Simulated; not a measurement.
**KI: a two-dimensional strain map**

This session takes KI and sets out to map the energy over biaxial and axial strain.

Computed with an electronic-structure code (DFT LDA, scalar-relativistic, plane waves, PAW, unless a step's input says otherwise).

### Step 1. The system as given

It takes space group Cmcm (No. 63, orthorhombic). Conventional cell: a = 5.025 Å, b = 8.510 Å, c = 8.677 Å, α = 90.00°, β = 90.00°, γ = 90.00°. K (site symmetry 2/m) has 6 I at 3.59 to 3.62 Å as nearest neighbours. I (site symmetry m2m) has 6 K at 3.59 to 3.62 Å as nearest neighbours.

Structure file:

```xyz
4
Lattice="2.5127 -4.2552 0.0000 2.5127 4.2552 0.0000 0.0000 0.0000 8.6766" Properties=species:S:1:pos:R:3 pbc="T T T"
K     2.5127    0.0000    4.3383
K     2.5127    0.0000    0.0000
I     2.5127   -2.8955    2.1691
I     2.5127    2.8955    6.5074
```

Source of the structure: the Materials Project (structure only).

### Step 2. Probe: one point at the start

File input.yaml:

```yaml
crystal:
  lattice:
    - [2.51266, -4.255227, 0.0]
    - [2.51266, 4.255227, 0.0]
    - [0.0, 0.0, 8.676589]
  atoms:
    - { symbol: K, position: [0.5, 0.5, 0.5] }
    - { symbol: K, position: [0.5, 0.5, 0.0] }
    - { symbol: I, position: [0.84023, 0.15977, 0.25] }
    - { symbol: I, position: [0.15977, 0.84023, 0.75] }
basis:
  ecutwfc: 420
kpoints:
  mp_grid: { grid: [4, 4, 2] }
hamiltonian:
  xc: lda
scf:
  occupations: { method: gaussian, width: 0.1 }
output:
  forces: true
  stress: true
  eigenvalues: true
```

The log of the run, shortened:

```text
Warning: RAYON_NUM_THREADS=1 ignored (pool sized by the plan → 1); use --threads N
[...]
Pseudopotentials: kind: paw
Pseudopotential: K, paw, valence charge 9, recommended cutoff 420 eV (normal), K.paw
Pseudopotential: I, paw, valence charge 17, recommended cutoff 420 eV (normal), I.paw
Functional definition: SPW92
[...]
Crystal: 4 atoms, lattice volume = 185.539 Å³
Basis set: ecut = 420 eV, 3643 PW (Γ)
Bands: 32, of which v1, the nominal top of the filled ones, is band 26 counted from 1 (25 counted from 0)
Symmetry: 8 space group operations
Space group: Cmcm (ITA 63), of the structure as read, at distance tolerance 5.7e-5 Å
k-points: 14 of 32
[...]
SCF iter   1: F=—  HF=-17709.954776 eV  |F-HF|=—  |Δ(HF+E_count)|=         —  Δρ=4.16e-3  dr2=1.51e-2  ethr=1.77e-3  ⟨swp⟩=9.6  Hψ=2365  notcnv=0
[...]
SCF iter   7: F=-17709.949782 eV  HF=-17709.949782 eV  |F-HF|=1.24e-8  |Δ(HF+E_count)|=   5.59e-8  Δρ=2.96e-6  dr2=9.97e-9  ethr=1.92e-10  ⟨swp⟩=10.0  Hψ=1990  notcnv=0
[...]
SCF converged after 7 iterations
Free energy (F): -17709.949782 eV
[...]
E sigma→0 (E₀):  -17709.949782 eV
Fermi energy:    3.410333 eV
[...]
--- Forces (eV/Å), atoms counted from 1 ---
  atom   1  K      0.00000000     0.00000000     0.00000000
  atom   2  K     -0.00000000     0.00000000    -0.00000000
  atom   3  I      0.00000000     0.02892664     0.00000000
  atom   4  I     -0.00000000    -0.02892664    -0.00000000
[...]
--- Stress (GPa, compression-positive) ---
       -1.700104       0.000000       0.000000
        0.000000      -1.590183       0.000000
        0.000000       0.000000      -1.733994
  P = ⅓ Tr σ = -1.6748 GPa (-16.748 kbar)
--- Band table (eV; the first three rows and the last of 14) ---
[...]
```

Wall time 7 s (1 thread of an Arm CPU, shared host); peak memory 0.42 GiB.

No relaxation comes first: the listed cell is the starting point.

### Step 3. Zero of the scan

Changes to input.yaml since step 2:

```diff
@@ -13,3 +13,3 @@
 kpoints:
-  mp_grid: { grid: [4, 4, 2] }
+  mp_grid: { grid: [6, 6, 4] }
 hamiltonian:
@@ -17,3 +17,3 @@
 scf:
-  occupations: { method: gaussian, width: 0.1 }
+  occupations: { method: gaussian, width: 0.05 }
 output:
```

The log of the run, shortened:

```text
Warning: RAYON_NUM_THREADS=1 ignored (pool sized by the plan → 1); use --threads N
[...]
[... 4 set-up lines as earlier in the session ...]
[...]
Crystal: 4 atoms, lattice volume = 185.539 Å³
Basis set: ecut = 420 eV, 3643 PW (Γ)
Bands: 32, of which v1, the nominal top of the filled ones, is band 26 counted from 1 (25 counted from 0)
[... 2 set-up lines as earlier in the session ...]
k-points: 39 of 144
[...]
SCF iter   1: F=—  HF=-17709.956507 eV  |F-HF|=—  |Δ(HF+E_count)|=         —  Δρ=4.16e-3  dr2=1.54e-2  ethr=1.77e-3  ⟨swp⟩=10.3  Hψ=6930  notcnv=0
[...]
SCF iter   7: F=-17709.951492 eV  HF=-17709.951492 eV  |F-HF|=1.04e-8  |Δ(HF+E_count)|=   3.74e-8  Δρ=2.75e-6  dr2=8.66e-9  ethr=1.92e-10  ⟨swp⟩=9.6  Hψ=5226  notcnv=0
[...]
SCF converged after 7 iterations
Free energy (F): -17709.951492 eV
[...]
E sigma→0 (E₀):  -17709.951492 eV
Fermi energy:    3.409653 eV
[...]
--- Forces (eV/Å), atoms counted from 1 ---
  atom   1  K      0.00000000     0.00000000     0.00000000
  atom   2  K      0.00000000     0.00000000    -0.00000000
  atom   3  I      0.00000000     0.02885801     0.00000000
  atom   4  I     -0.00000000    -0.02885801    -0.00000000
[...]
--- Stress (GPa, compression-positive) ---
       -1.708022       0.000000       0.000000
        0.000000      -1.600191       0.000000
        0.000000       0.000000      -1.732658
  P = ⅓ Tr σ = -1.6803 GPa (-16.803 kbar)
--- Band table (eV; the first three rows and the last of 39) ---
[...]
```

It took 19 s on 1 thread of an Arm CPU, shared host; peak memory 0.5 GiB.

The reference gives a free energy of -17709.9515 eV, pressure -1.68 GPa, largest force 0.029 eV/Å and gap on the mesh 3.39 eV.

### Step 4. Setting up a two-dimensional strain map

The cell is strained by p along both x and y and by q along z, with fractional coordinates fixed.

### Step 5. p = -0.080, q = -0.080

Changes to input.yaml since step 3:

```diff
@@ -2,5 +2,5 @@
   lattice:
-    - [2.51266, -4.255227, 0.0]
-    - [2.51266, 4.255227, 0.0]
-    - [0.0, 0.0, 8.676589]
+    - [2.3116472, -3.91480884, 0.0]
+    - [2.3116472, 3.91480884, 0.0]
+    - [0.0, 0.0, 7.98246188]
   atoms:
```

The log of the run, shortened:

```text
Warning: RAYON_NUM_THREADS=1 ignored (pool sized by the plan → 1); use --threads N
[...]
[... 4 set-up lines as earlier in the session ...]
[...]
Crystal: 4 atoms, lattice volume = 144.477 Å³
Basis set: ecut = 420 eV, 2857 PW (Γ)
Bands: 32, of which v1, the nominal top of the filled ones, is band 26 counted from 1 (25 counted from 0)
[... 1 set-up line as earlier in the session ...]
Space group: Cmcm (ITA 63), of the structure as read, at distance tolerance 5.2e-5 Å
k-points: 39 of 144
[...]
SCF iter   1: F=—  HF=-17710.039252 eV  |F-HF|=—  |Δ(HF+E_count)|=         —  Δρ=4.90e-3  dr2=1.61e-2  ethr=1.77e-3  ⟨swp⟩=9.9  Hψ=6987  notcnv=0
[...]
SCF iter   6: F=-17710.034537 eV  HF=-17710.034537 eV  |F-HF|=9.78e-9  |Δ(HF+E_count)|=   5.42e-7  Δρ=4.18e-6  dr2=2.09e-8  ethr=1.92e-10  ⟨swp⟩=8.8  Hψ=5809  notcnv=0
[...]
SCF converged after 6 iterations
Free energy (F): -17710.034537 eV
[...]
E sigma→0 (E₀):  -17710.034537 eV
Fermi energy:    5.908684 eV
[...]
--- Forces (eV/Å), atoms counted from 1 ---
  atom   1  K      0.00000000     0.00000000     0.00000000
  atom   2  K      0.00000000     0.00000000    -0.00000000
  atom   3  I      0.00000000     0.04854468     0.00000000
  atom   4  I      0.00000000    -0.04854468     0.00000000
[...]
--- Stress (GPa, compression-positive) ---
        1.927667       0.000000       0.000000
        0.000000       1.715778       0.000000
        0.000000       0.000000       2.168494
  P = ⅓ Tr σ = 1.9373 GPa (19.373 kbar)
--- Band table (eV; the first three rows and the last of 39) ---
[...]
```

It took 16 s on 1 thread of an Arm CPU, shared host; peak memory 0.46 GiB.

### Step 6. p = -0.080, q = 0.000

Changes to input.yaml since step 5:

```diff
@@ -4,3 +4,3 @@
     - [2.3116472, 3.91480884, 0.0]
-    - [0.0, 0.0, 7.98246188]
+    - [0.0, 0.0, 8.676589]
   atoms:
```

The log of the run, shortened:

```text
[...]
SCF converged after 6 iterations
Free energy (F): -17710.089378 eV
[...]
E sigma→0 (E₀):  -17710.089378 eV
Fermi energy:    5.011479 eV
[...]
--- Forces (eV/Å), atoms counted from 1 ---
  atom   1  K      0.00000000     0.00000000     0.00000000
  atom   2  K      0.00000000     0.00000000     0.00000000
  atom   3  I      0.00000000     0.03343582     0.00000000
  atom   4  I      0.00000000    -0.03343582     0.00000000
[...]
--- Stress (GPa, compression-positive) ---
        0.422961       0.000000       0.000000
        0.000000       0.404940       0.000000
        0.000000       0.000000      -0.647152
  P = ⅓ Tr σ = 0.0602 GPa (0.602 kbar)
--- Band table (eV; the first three rows and the last of 39) ---
[...]
```

It took 18 s on 1 thread of an Arm CPU, shared host; peak memory 0.47 GiB.

### Step 7. Point p = -0.080, q = 0.080

Changes to input.yaml since step 6:

```diff
@@ -4,3 +4,3 @@
     - [2.3116472, 3.91480884, 0.0]
-    - [0.0, 0.0, 8.676589]
+    - [0.0, 0.0, 9.37071612]
   atoms:
```

The log of the run, shortened:

```text
Warning: RAYON_NUM_THREADS=1 ignored (pool sized by the plan → 1); use --threads N
[...]
[... 4 set-up lines as earlier in the session ...]
[...]
Crystal: 4 atoms, lattice volume = 169.604 Å³
Basis set: ecut = 420 eV, 3337 PW (Γ)
Bands: 32, of which v1, the nominal top of the filled ones, is band 26 counted from 1 (25 counted from 0)
[... 1 set-up line as earlier in the session ...]
Space group: Cmcm (ITA 63), of the structure as read, at distance tolerance 5.5e-5 Å
k-points: 39 of 144
[...]
SCF iter   1: F=—  HF=-17709.954688 eV  |F-HF|=—  |Δ(HF+E_count)|=         —  Δρ=4.39e-3  dr2=1.46e-2  ethr=1.77e-3  ⟨swp⟩=10.8  Hψ=7212  notcnv=0
[...]
SCF iter   7: F=-17709.950166 eV  HF=-17709.950166 eV  |F-HF|=2.94e-9  |Δ(HF+E_count)|=   3.88e-8  Δρ=1.87e-6  dr2=4.47e-9  ethr=1.92e-10  ⟨swp⟩=9.7  Hψ=5229  notcnv=0
[...]
SCF converged after 7 iterations
Free energy (F): -17709.950166 eV
[...]
E sigma→0 (E₀):  -17709.950166 eV
Fermi energy:    4.267806 eV
[...]
--- Forces (eV/Å), atoms counted from 1 ---
  atom   1  K      0.00000000     0.00000000     0.00000000
  atom   2  K      0.00000000     0.00000000    -0.00000000
  atom   3  I      0.00000000     0.02378345     0.00000000
  atom   4  I      0.00000000    -0.02378345     0.00000000
[...]
--- Stress (GPa, compression-positive) ---
       -0.342509       0.000000       0.000000
        0.000000      -0.247257       0.000000
        0.000000       0.000000      -2.806920
  P = ⅓ Tr σ = -1.1322 GPa (-11.322 kbar)
--- Band table (eV; the first three rows and the last of 39) ---
[...]
```

Run time: 17 s. Hardware: 1 thread of an Arm CPU, shared host; peak memory 0.48 GiB.

### Step 8. Point p = 0.000, q = -0.080

Changes to input.yaml since step 7:

```diff
@@ -2,5 +2,5 @@
   lattice:
-    - [2.3116472, -3.91480884, 0.0]
-    - [2.3116472, 3.91480884, 0.0]
-    - [0.0, 0.0, 9.37071612]
+    - [2.51266, -4.255227, 0.0]
+    - [2.51266, 4.255227, 0.0]
+    - [0.0, 0.0, 7.98246188]
   atoms:
```

The log of the run, shortened:

```text
Warning: RAYON_NUM_THREADS=1 ignored (pool sized by the plan → 1); use --threads N
[...]
[... 4 set-up lines as earlier in the session ...]
[...]
Crystal: 4 atoms, lattice volume = 170.696 Å³
Basis set: ecut = 420 eV, 3361 PW (Γ)
Bands: 32, of which v1, the nominal top of the filled ones, is band 26 counted from 1 (25 counted from 0)
[... 2 set-up lines as earlier in the session ...]
k-points: 39 of 144
[...]
SCF iter   1: F=—  HF=-17710.048364 eV  |F-HF|=—  |Δ(HF+E_count)|=         —  Δρ=4.40e-3  dr2=1.58e-2  ethr=1.77e-3  ⟨swp⟩=9.7  Hψ=6816  notcnv=0
[...]
SCF iter   7: F=-17710.043033 eV  HF=-17710.043033 eV  |F-HF|=1.33e-9  |Δ(HF+E_count)|=   9.67e-9  Δρ=1.26e-6  dr2=2.01e-9  ethr=1.92e-10  ⟨swp⟩=9.2  Hψ=5344  notcnv=0
[...]
SCF converged after 7 iterations
Free energy (F): -17710.043033 eV
[...]
E sigma→0 (E₀):  -17710.043033 eV
Fermi energy:    4.121519 eV
[...]
--- Forces (eV/Å), atoms counted from 1 ---
  atom   1  K      0.00000000     0.00000000     0.00000000
  atom   2  K      0.00000000     0.00000000     0.00000000
  atom   3  I      0.00000000     0.04091628     0.00000000
  atom   4  I      0.00000000    -0.04091628    -0.00000000
[...]
--- Stress (GPa, compression-positive) ---
       -1.290385       0.000000      -0.000000
        0.000000      -1.263142      -0.000000
       -0.000000      -0.000000      -0.172451
  P = ⅓ Tr σ = -0.9087 GPa (-9.087 kbar)
--- Band table (eV; the first three rows and the last of 39) ---
[...]
```

Wall time 17 s (1 thread of an Arm CPU, shared host); peak memory 0.49 GiB.

### Step 9. Point p = 0.000, q = 0.080

Changes to input.yaml since step 8:

```diff
@@ -4,3 +4,3 @@
     - [2.51266, 4.255227, 0.0]
-    - [0.0, 0.0, 7.98246188]
+    - [0.0, 0.0, 9.37071612]
   atoms:
```

The log of the run, shortened:

```text
Warning: RAYON_NUM_THREADS=1 ignored (pool sized by the plan → 1); use --threads N
[...]
[... 4 set-up lines as earlier in the session ...]
[...]
Crystal: 4 atoms, lattice volume = 200.382 Å³
Basis set: ecut = 420 eV, 3929 PW (Γ)
Bands: 32, of which v1, the nominal top of the filled ones, is band 26 counted from 1 (25 counted from 0)
[... 1 set-up line as earlier in the session ...]
Space group: Cmcm (ITA 63), of the structure as read, at distance tolerance 5.9e-5 Å
k-points: 39 of 144
[...]
SCF iter   1: F=—  HF=-17709.738021 eV  |F-HF|=—  |Δ(HF+E_count)|=         —  Δρ=3.97e-3  dr2=1.47e-2  ethr=1.77e-3  ⟨swp⟩=11.1  Hψ=6999  notcnv=0  defer=1
[...]
SCF iter   7: F=-17709.733327 eV  HF=-17709.733327 eV  |F-HF|=2.45e-8  |Δ(HF+E_count)|=   1.11e-7  Δρ=3.85e-6  dr2=1.85e-8  ethr=1.92e-10  ⟨swp⟩=9.9  Hψ=5420  notcnv=0
[...]
SCF converged after 7 iterations
Free energy (F): -17709.733327 eV
[...]
E sigma→0 (E₀):  -17709.733327 eV
Fermi energy:    2.825847 eV
[...]
--- Forces (eV/Å), atoms counted from 1 ---
  atom   1  K     -0.00000000     0.00000000     0.00000000
  atom   2  K     -0.00000000     0.00000000    -0.00000000
  atom   3  I      0.00000000     0.02107089     0.00000000
  atom   4  I      0.00000000    -0.02107089    -0.00000000
[...]
--- Stress (GPa, compression-positive) ---
       -1.808133       0.000000      -0.000000
        0.000000      -1.657440      -0.000000
       -0.000000      -0.000000      -2.924554
  P = ⅓ Tr σ = -2.1300 GPa (-21.300 kbar)
--- Band table (eV; the first three rows and the last of 39) ---
[...]
```

It took 20 s on 1 thread of an Arm CPU, shared host; peak memory 0.51 GiB.

### Step 10. Point p = 0.080, q = -0.080

Changes to input.yaml since step 9:

```diff
@@ -2,5 +2,5 @@
   lattice:
-    - [2.51266, -4.255227, 0.0]
-    - [2.51266, 4.255227, 0.0]
-    - [0.0, 0.0, 9.37071612]
+    - [2.7136728, -4.59564516, 0.0]
+    - [2.7136728, 4.59564516, 0.0]
+    - [0.0, 0.0, 7.98246188]
   atoms:
```

The log of the run, shortened:

```text
[...]
SCF converged after 7 iterations
Free energy (F): -17709.676612 eV
[...]
E sigma→0 (E₀):  -17709.676612 eV
Fermi energy:    2.849619 eV
[...]
--- Forces (eV/Å), atoms counted from 1 ---
  atom   1  K      0.00000000     0.00000000     0.00000000
  atom   2  K      0.00000000     0.00000000     0.00000000
  atom   3  I      0.00000000     0.03329179     0.00000000
  atom   4  I      0.00000000    -0.03329179     0.00000000
[...]
--- Stress (GPa, compression-positive) ---
       -2.728960       0.000000       0.000000
        0.000000      -2.554599       0.000000
        0.000000       0.000000      -0.799998
  P = ⅓ Tr σ = -2.0279 GPa (-20.279 kbar)
--- Band table (eV; the first three rows and the last of 39) ---
[...]
```

Run time: 19 s. Hardware: 1 thread of an Arm CPU, shared host; peak memory 0.51 GiB.

### Step 11. At p = 0.080, q = 0.000

Changes to input.yaml since step 10:

```diff
@@ -4,3 +4,3 @@
     - [2.7136728, 4.59564516, 0.0]
-    - [0.0, 0.0, 7.98246188]
+    - [0.0, 0.0, 8.676589]
   atoms:
```

The log of the run, shortened:

```text
[...]
SCF converged after 7 iterations
Free energy (F): -17709.535698 eV
[...]
E sigma→0 (E₀):  -17709.535698 eV
Fermi energy:    2.199330 eV
[...]
--- Forces (eV/Å), atoms counted from 1 ---
  atom   1  K      0.00000000     0.00000000     0.00000000
  atom   2  K      0.00000000     0.00000000     0.00000000
  atom   3  I      0.00000000     0.02397912     0.00000000
  atom   4  I      0.00000000    -0.02397912     0.00000000
[...]
--- Stress (GPa, compression-positive) ---
       -2.611501       0.000000       0.000000
        0.000000      -2.418746       0.000000
        0.000000       0.000000      -1.762259
  P = ⅓ Tr σ = -2.2642 GPa (-22.642 kbar)
--- Band table (eV; the first three rows and the last of 39) ---
[...]
```

Run time: 22 s. Hardware: 1 thread of an Arm CPU, shared host; peak memory 0.53 GiB.

### Step 12. Point p = 0.080, q = 0.080

Changes to input.yaml since step 11:

```diff
@@ -4,3 +4,3 @@
     - [2.7136728, 4.59564516, 0.0]
-    - [0.0, 0.0, 8.676589]
+    - [0.0, 0.0, 9.37071612]
   atoms:
```

The log of the run, shortened:

```text
Warning: RAYON_NUM_THREADS=1 ignored (pool sized by the plan → 1); use --threads N
[...]
[... 4 set-up lines as earlier in the session ...]
[...]
Crystal: 4 atoms, lattice volume = 233.726 Å³
Basis set: ecut = 420 eV, 4533 PW (Γ)
Bands: 32, of which v1, the nominal top of the filled ones, is band 26 counted from 1 (25 counted from 0)
[... 1 set-up line as earlier in the session ...]
Space group: Cmcm (ITA 63), of the structure as read, at distance tolerance 6.2e-5 Å
k-points: 39 of 144
[...]
SCF iter   1: F=—  HF=-17709.306881 eV  |F-HF|=—  |Δ(HF+E_count)|=         —  Δρ=3.97e-3  dr2=1.64e-2  ethr=1.77e-3  ⟨swp⟩=10.3  Hψ=6875  notcnv=0  defer=1
[...]
SCF iter   6: F=-17709.304013 eV  HF=-17709.304013 eV  |F-HF|=9.16e-9  |Δ(HF+E_count)|=   3.13e-7  Δρ=2.43e-6  dr2=1.12e-8  ethr=1.92e-10  ⟨swp⟩=11.1  Hψ=5722  notcnv=0
[...]
SCF converged after 6 iterations
Free energy (F): -17709.304013 eV
[...]
E sigma→0 (E₀):  -17709.304013 eV
Fermi energy:    1.734559 eV
[...]
--- Forces (eV/Å), atoms counted from 1 ---
  atom   1  K      0.00000000     0.00000000     0.00000000
  atom   2  K      0.00000000     0.00000000     0.00000000
  atom   3  I      0.00000000     0.01792045     0.00000000
  atom   4  I      0.00000000    -0.01792045     0.00000000
[...]
--- Stress (GPa, compression-positive) ---
       -2.387903       0.000000       0.000000
        0.000000      -2.192199       0.000000
        0.000000       0.000000      -2.493797
  P = ⅓ Tr σ = -2.3580 GPa (-23.580 kbar)
--- Band table (eV; the first three rows and the last of 39) ---
[...]
```

Run time: 21 s. Hardware: 1 thread of an Arm CPU, shared host; peak memory 0.54 GiB.

### Step 13. p = -0.080, q = -0.040

Changes to input.yaml since step 12:

```diff
@@ -2,5 +2,5 @@
   lattice:
-    - [2.7136728, -4.59564516, 0.0]
-    - [2.7136728, 4.59564516, 0.0]
-    - [0.0, 0.0, 9.37071612]
+    - [2.3116472, -3.91480884, 0.0]
+    - [2.3116472, 3.91480884, 0.0]
+    - [0.0, 0.0, 8.32952544]
   atoms:
```

The log of the run, shortened:

```text
[...]
SCF converged after 6 iterations
Free energy (F): -17710.089520 eV
[...]
E sigma→0 (E₀):  -17710.089520 eV
Fermi energy:    5.438627 eV
[...]
--- Forces (eV/Å), atoms counted from 1 ---
  atom   1  K      0.00000000     0.00000000     0.00000000
  atom   2  K      0.00000000    -0.00000000     0.00000000
  atom   3  I      0.00000000     0.04011180     0.00000000
  atom   4  I      0.00000000    -0.04011180     0.00000000
[...]
--- Stress (GPa, compression-positive) ---
        1.061961       0.000000       0.000000
        0.000000       0.958937       0.000000
        0.000000       0.000000       0.668686
  P = ⅓ Tr σ = 0.8965 GPa (8.965 kbar)
--- Band table (eV; the first three rows and the last of 39) ---
[...]
```

It took 17 s on 1 thread of an Arm CPU, shared host; peak memory 0.46 GiB.

### Step 14. Results of the scan

Energy above the undisturbed cell in meV/atom; points alike by symmetry are filled in, and a dash was not computed:

| p \ q | -0.080 | -0.040 | 0.000 | 0.040 | 0.080 |
| --- | --- | --- | --- | --- | --- |
| -0.080 | -20.8 | -34.5 | -34.5 | – | 0.3 |
| -0.040 | – | – | – | – | – |
| 0.000 | -22.9 | – | 0.0 | – | 54.5 |
| 0.040 | – | – | – | – | – |
| 0.080 | 68.7 | – | 103.9 | – | 161.9 |

Pressure in GPa:

| p \ q | -0.080 | -0.040 | 0.000 | 0.040 | 0.080 |
| --- | --- | --- | --- | --- | --- |
| -0.080 | 1.9 | 0.9 | 0.1 | – | -1.1 |
| -0.040 | – | – | – | – | – |
| 0.000 | -0.9 | – | -1.7 | – | -2.1 |
| 0.040 | – | – | – | – | – |
| 0.080 | -2.0 | – | -2.3 | – | -2.4 |

Gap on the mesh in eV:

```csv
p \ q,-0.080,-0.040,0.000,0.040,0.080
-0.080,3.99,3.75,3.51,–,3.01
-0.040,–,–,–,–,–
0.000,3.65,–,3.39,–,3.08
0.040,–,–,–,–,–
0.080,3.16,–,3.17,–,2.99
```

### Step 15. What came out

| quantity | value |
| --- | --- |
| highest point | 161.9 meV/atom at (p, q) = (0.080, 0.080) |
| lowest point away from the origin | -34.5 meV/atom at (-0.080, -0.040) |

What this shows: Of the points run, the lowest is (-0.080, -0.040), 34.5 meV/atom below the undisturbed cell, which was taken as given and not relaxed at this level. At |p| = |q| = 0.080, points where p and q have the same sign cost 70.6 meV/atom on average, those of opposite sign 34.5: stretching in the plane is cheaper with a contraction along z. The gap on the mesh runs from 2.99 to 3.99 eV over the map. Spin-orbit coupling is left out, which matters for the bands of I.
